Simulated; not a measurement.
# YSb: an energy map of one atom, part 2 of 2

This session takes YSb and sets out to map the energy of atom 2 (Sb) over a plane.

DFT r2SCAN, scalar-relativistic, plane waves, PAW.

## 9. p = -0.300, q = -0.300

The COD entry's cell or inner coordinates are ideal or old and differ from later refinements, so a difference from it is no clean test against experiment.

Input file input.yaml:

```yaml
crystal:
  lattice:
    - [0.0, 3.095, 3.095]
    - [3.095, 0.0, 3.095]
    - [3.095, 3.095, 0.0]
  atoms:
    - { symbol: "Y", position: [0.5, 0.5, 0.5] }
    - { symbol: Sb, position: [0.0, -0.0969305331, 0.0] }
basis:
  ecutwfc: 500
kpoints:
  mp_grid: { grid: [14, 14, 14] }
hamiltonian:
  xc: r2scan
scf:
  occupations: { method: gaussian, width: 0.15 }
output:
  forces: true
  stress: true
  eigenvalues: true
  write_density: true
  write_potential: true
  elf: true
  volumetric_format: npy
```

Launch:

```sh
dft run input.yaml --threads 1 --pin off --max-ram 2560MiB --backend cpu --events-out ev --progress --plain --runs-dir out
```

Output:

```text
Warning: RAYON_NUM_THREADS=1 ignored (pool sized by the plan → 1); use --threads N
Engine: dft, aarch64-unknown-linux-gnu
Pseudopotentials: kind: paw
Pseudopotential: Y, paw, valence charge 11, recommended cutoff 500 eV (meta_gga), Y.paw
Pseudopotential: Sb, paw, valence charge 15, recommended cutoff 500 eV (meta_gga), Sb.paw
Functional definition: r2SCAN
  parameter k0 = 0.174
  parameter k1 = 0.065
  parameter a1 = 4.9479
  exchange = r2scan_x(k0 = k0, k1 = k1, a1 = a1)
  correlation = r2scan_c
Crystal: 2 atoms, lattice volume = 59.294 Å³
Basis set: ecut = 500 eV, 1459 PW (Γ), exchange–correlation on 128×128×128 points (64 copies of the dense FFT grid, shifted against one another)
Bands: 17, of which v1, the nominal top of the filled ones, is band 13 counted from 1 (12 counted from 0)
Symmetry: 4 space group operations
Space group: Imm2 (ITA 44), of the structure as read, at distance tolerance 3.9e-5 Å
k-points: 428 of 2744 (time reversal used)
Non-local potential: Y, projectors of the file, l = 0: 3, l = 1: 2, l = 2: 2, l = 3: 1
Non-local potential: Sb, projectors of the file, l = 0: 2, l = 1: 2, l = 2: 2, l = 3: 2
PAW form: soft (Blöchl's): semilocal exchange-correlation on the pseudo side does not see the compensation charge
PAW frozen core: Y, regenerated for the run's functional (the file was generated under x = pbe(κ = 0.804, μ = 0.2195149727645171), c = pbe(β = 0.06672455060314922))
PAW frozen core: Sb, regenerated for the run's functional (the file was generated under x = pbe(κ = 0.804, μ = 0.2195149727645171), c = pbe(β = 0.06672455060314922))
PAW one-centre angular grid: Y, 590 points (default); XC on 160 Gauss nodes
PAW one-centre angular grid: Sb, 590 points (default); XC on 160 Gauss nodes
Initial density: superposition of atomic densities (neutral atoms: chi_scale 0, normalization atom), corrected by the library's trained network
Initial wavefunctions: pseudopotential atomic-orbital guess
Functional: x = r2scan, c = r2scan; τ floored in thin density (d = 2e-4 eV/Å³)
SCF iter   1: F=—  HF=-10361.185439 eV  |F-HF|=—  |Δ(HF+E_count)|=         —  Δρ=6.32e-3  dr2=4.34e-2  dr2_τ=8.75e-3  ethr=1.77e-3  ⟨swp⟩=5.6  Hψ=36004  notcnv=0
preconditioner: auto → none  [insulator: Δε(μ)=0.490 eV  Ē_g=7.027 eV  σ=0.150 eV  W_gap=0.98  n_scr=14 (ndim 8)  ℏωp=13.6 eV  f_vac=0.000  D(μ)=0.00/eV (n_scr^D=0)  ε∞_Penn≈4.8]
SCF iter   2: F=—  HF=-10361.213975 eV  |F-HF|=—  |Δ(HF+E_count)|=   2.85e-2  Δρ=2.46e-3  dr2=1.93e-3  dr2_τ=1.15e-3  ethr=1.67e-4  ⟨swp⟩=2.2  Hψ=15720  notcnv=0
SCF iter   3: F=—  HF=-10361.214443 eV  |F-HF|=—  |Δ(HF+E_count)|=   4.68e-4  Δρ=1.40e-3  dr2=5.26e-4  dr2_τ=2.83e-5  ethr=7.43e-6  ⟨swp⟩=2.0  Hψ=12411  notcnv=0
SCF iter   4: F=—  HF=-10361.214770 eV  |F-HF|=—  |Δ(HF+E_count)|=   3.27e-4  Δρ=3.88e-4  dr2=5.61e-5  dr2_τ=3.09e-6  ethr=2.02e-6  ⟨swp⟩=2.0  Hψ=8988  notcnv=0
SCF iter   5: F=—  HF=-10361.214779 eV  |F-HF|=—  |Δ(HF+E_count)|=   8.79e-6  Δρ=4.95e-5  dr2=1.71e-6  dr2_τ=9.09e-8  ethr=2.16e-7  ⟨swp⟩=2.0  Hψ=12381  notcnv=0
SCF iter   6: F=—  HF=-10361.214780 eV  |F-HF|=—  |Δ(HF+E_count)|=   4.11e-7  Δρ=1.47e-5  dr2=1.35e-7  dr2_τ=1.10e-8  ethr=6.57e-9  ⟨swp⟩=2.0  Hψ=12412  notcnv=0
SCF iter   7: F=-10361.214780 eV  HF=-10361.214780 eV  |F-HF|=9.35e-10  |Δ(HF+E_count)|=   2.40e-8  Δρ=3.93e-6  dr2=1.11e-8  dr2_τ=6.52e-10  ethr=3.85e-10  ⟨swp⟩=9.8  Hψ=52118  notcnv=0
SCF 1 converged in 7 iterations: F = -10361.214780 eV  dr2 = 1.11e-8
SCF converged after 7 iterations
Free energy (F): -10361.214780 eV
Harris-Foulkes:  -10361.214780 eV  (|F-HF|=9.35e-10)
Internal energy: -10361.214751 eV  (E = F + TS)
E sigma→0 (E₀):  -10361.214765 eV
Entropy (-TS):   -0.000029 eV (-0.014 meV/atom)
Fermi energy:    10.176172 eV
--- Per-component energies (eV) ---
  E_band       = -289.289171
  E_kinetic    = 514.303301
  E_local      = -2247.614095  (includes V_loc(G=0)·N_el)
  E_nonlocal   = 413.820087
  E_hartree    = 948.959418
  E_xc         = -297.213571
  E_vxc        = -327.060276  (∫ρ·V_xc dr)
  E_paw        = -7445.259300  (= ΣΔE_a)
  E_vpaw       = -559.610688  (= ΣTr[D̂ρ^β])
  E_aug_tail   = 0.000003  (compensation charges beyond the density's cutoff)
  E_vtau       = 18.954353  (kinetic-family band-sum trace: ∫τ·v_τ [+ j·A + Jᵃ·Aᵃ] dr)
  E_ewald      = -2248.562676
  E_core_change = 0.352084  (= ΣΔE_core)
  E_smearing   = -0.000029  (= −TS)
  E_closure    = 0.000000  (closes the sum)
  Σ components = -10361.214780   (vs F -10361.214780, Δ=0.00e0)
--- Forces (eV/Å), atoms counted from 1 ---
  atom   1  Y     -1.58363997     0.00000000    -1.58363997
  atom   2  Sb     1.58365567     0.00000000     1.58365567
  max |Σ_I F_I| component: 1.57e-5 eV/Å
--- Stress (GPa, compression-positive) ---
        6.927760       0.000000      -2.568330
        0.000000      -0.165622       0.000000
       -2.568330       0.000000       6.927760
  P = ⅓ Tr σ = 4.5633 GPa (45.633 kbar)
--- Band table (eV; the first three rows and the last of 428) ---
  k-point 0: bands = ["-34.4101", "-18.7041", "-18.6819", "-18.6493", "-18.6477", "-18.6391", "-13.7325", "-13.7202", "-13.7147", "-0.2806", "9.6263", "9.7779", "9.8052", "11.2822", "11.7594", "12.4231", "12.8508"]
  k-point 1: bands = ["-34.4098", "-18.7039", "-18.6822", "-18.6491", "-18.6475", "-18.6390", "-13.7366", "-13.7218", "-13.7152", "-0.2250", "9.2056", "9.6772", "9.9401", "11.2821", "11.6479", "12.1393", "13.0248"]
  k-point 2: bands = ["-34.4091", "-18.7034", "-18.6831", "-18.6485", "-18.6468", "-18.6388", "-13.7517", "-13.7238", "-13.7153", "-0.0633", "8.5383", "9.3756", "9.8087", "11.2467", "11.6177", "11.9973", "13.7151"]
  k-point 427: bands = ["-34.4037", "-18.7005", "-18.6754", "-18.6521", "-18.6397", "-18.6324", "-13.8024", "-13.7733", "-13.7568", "0.9334", "6.9064", "8.2833", "8.9169", "10.8622", "12.9636", "13.3722", "13.8245"]
```

Run time: 2.2 min. Hardware: 1 thread of Arm Neoverse V1, shared host; peak memory 0.88 GiB.

Axes a, b and c in the maps are those of this run's conventional cell (a, b, c = 4.377, 6.190, 4.377 Å).

Density in a lattice plane of the grid's cell (edges 4.38 and 4.38 Å, at 0.000 of the third edge), which holds Y and Sb.

Ten even steps from '0' (0.06 e/Å³) to '9' (22.37 e/Å³):
```
763100000000000000000136
984200000000000000000248
763100000000000000000136
321000000000000000000012
100000000000000000000000
000000000000000000000000
000000000000000000000000
000000000011111000000000
000000000111111100000000
000000000111111100000000
000000000111111100000000
000000000011111000000000
000000000000000000000000
000000000000000000000000
000000000000000000000000
000000000000000000000000
000000000000000000000000
000000000000000000000000
100000000000000000000000
321000000000000000000012
```
Columns run along the first of these edges and rows up along the second, over one cell in 24 and 20 even steps from the bottom left corner. Atoms in the plane (fractional): Y at (0.50, 0.50), Sb at (1.00, 0.90).

ELF in the same plane.

Ten even steps from '0' (0.00) to '9' (0.87):
```
000124577642124677542100
000124577642124677542100
000134676421012467643100
001245665210001256654210
223456653223332235665432
444566533467776433566544
566665335799999753356666
777753247999999974235777
776531368987678986313567
554211379985358997311245
332101379997579997310123
221101369999899996310112
332211147999999974111223
555431124678887642113455
776654211233433211245667
667776531111111113567776
555677754210001245777655
334456776421112467765443
122345777642124677754322
001234677642224677643210
```
Columns run along the first of these edges and rows up along the second, over one cell in 24 and 20 even steps from the bottom left corner. Atoms in the plane (fractional): Y at (0.50, 0.50), Sb at (1.00, 0.90).

Both are smooth fields of the valence electrons: close to the nuclei they are not physical.

The highest ELF values outside the cores: 0.70 beside Sb, off the lines to its neighbours, 1.5 Å from Sb; 0.68 on the Sb–Y line, 1.4 Å from Sb.

## 10. Results of the scan

Energy above the undisturbed cell in eV/cell; points alike by symmetry are filled in, and a dash was not computed:

| p \ q | -0.600 | -0.300 | 0.000 | 0.300 | 0.600 |
| --- | --- | --- | --- | --- | --- |
| -0.600 | 2.016 | 1.418 | 1.322 | 1.418 | 2.016 |
| -0.300 | 1.418 | 0.455 | 0.245 | 0.455 | 1.418 |
| 0.000 | 1.322 | 0.245 | 0.000 | 0.245 | 1.322 |
| 0.300 | 1.418 | 0.455 | 0.245 | 0.455 | 1.418 |
| 0.600 | 2.016 | 1.418 | 1.322 | 1.418 | 2.016 |

Pressure in GPa:

```
 p \ q  -0.600  -0.300  0.000  0.300  0.600
-0.600    15.9    11.4   10.3   11.4   15.9
-0.300    11.4     4.6    2.7    4.6   11.4
 0.000    10.3     2.7    0.6    2.7   10.3
 0.300    11.4     4.6    2.7    4.6   11.4
 0.600    15.9    11.4   10.3   11.4   15.9
```

Gap on the mesh in eV:

```
 p \ q  -0.600  -0.300  0.000  0.300  0.600
-0.600    1.32    0.89   0.00   0.89   1.32
-0.300    0.89    0.49   0.00   0.49   0.89
 0.000    0.00    0.00   0.00   0.00   0.00
 0.300    0.89    0.49   0.00   0.49   0.89
 0.600    1.32    0.89   0.00   0.89   1.32
```


## 11. What came out

The summary covers parts 1 to 2.

```
                         quantity                                       value
                    highest point  2.016 eV/cell at (p, q) = (-0.600, -0.600)
lowest point away from the origin            0.245 eV/cell at (-0.300, 0.000)
```

What this shows: No computed point lies below the origin. The gap on the mesh runs from 0.00 to 1.32 eV over the map. Spin-orbit coupling is left out, which matters for the bands of Sb.

The gaps are Kohn-Sham values of a semilocal functional, not quasiparticle or optical gaps. Such gaps usually fall short of the measured ones; spin-orbit coupling, left out here, narrows gaps with Sb, so the two errors partly cancel. Counted by bands, a gap of 0.06 eV stays open on the mesh in one run that reads as metallic: the smearing reaches across it.
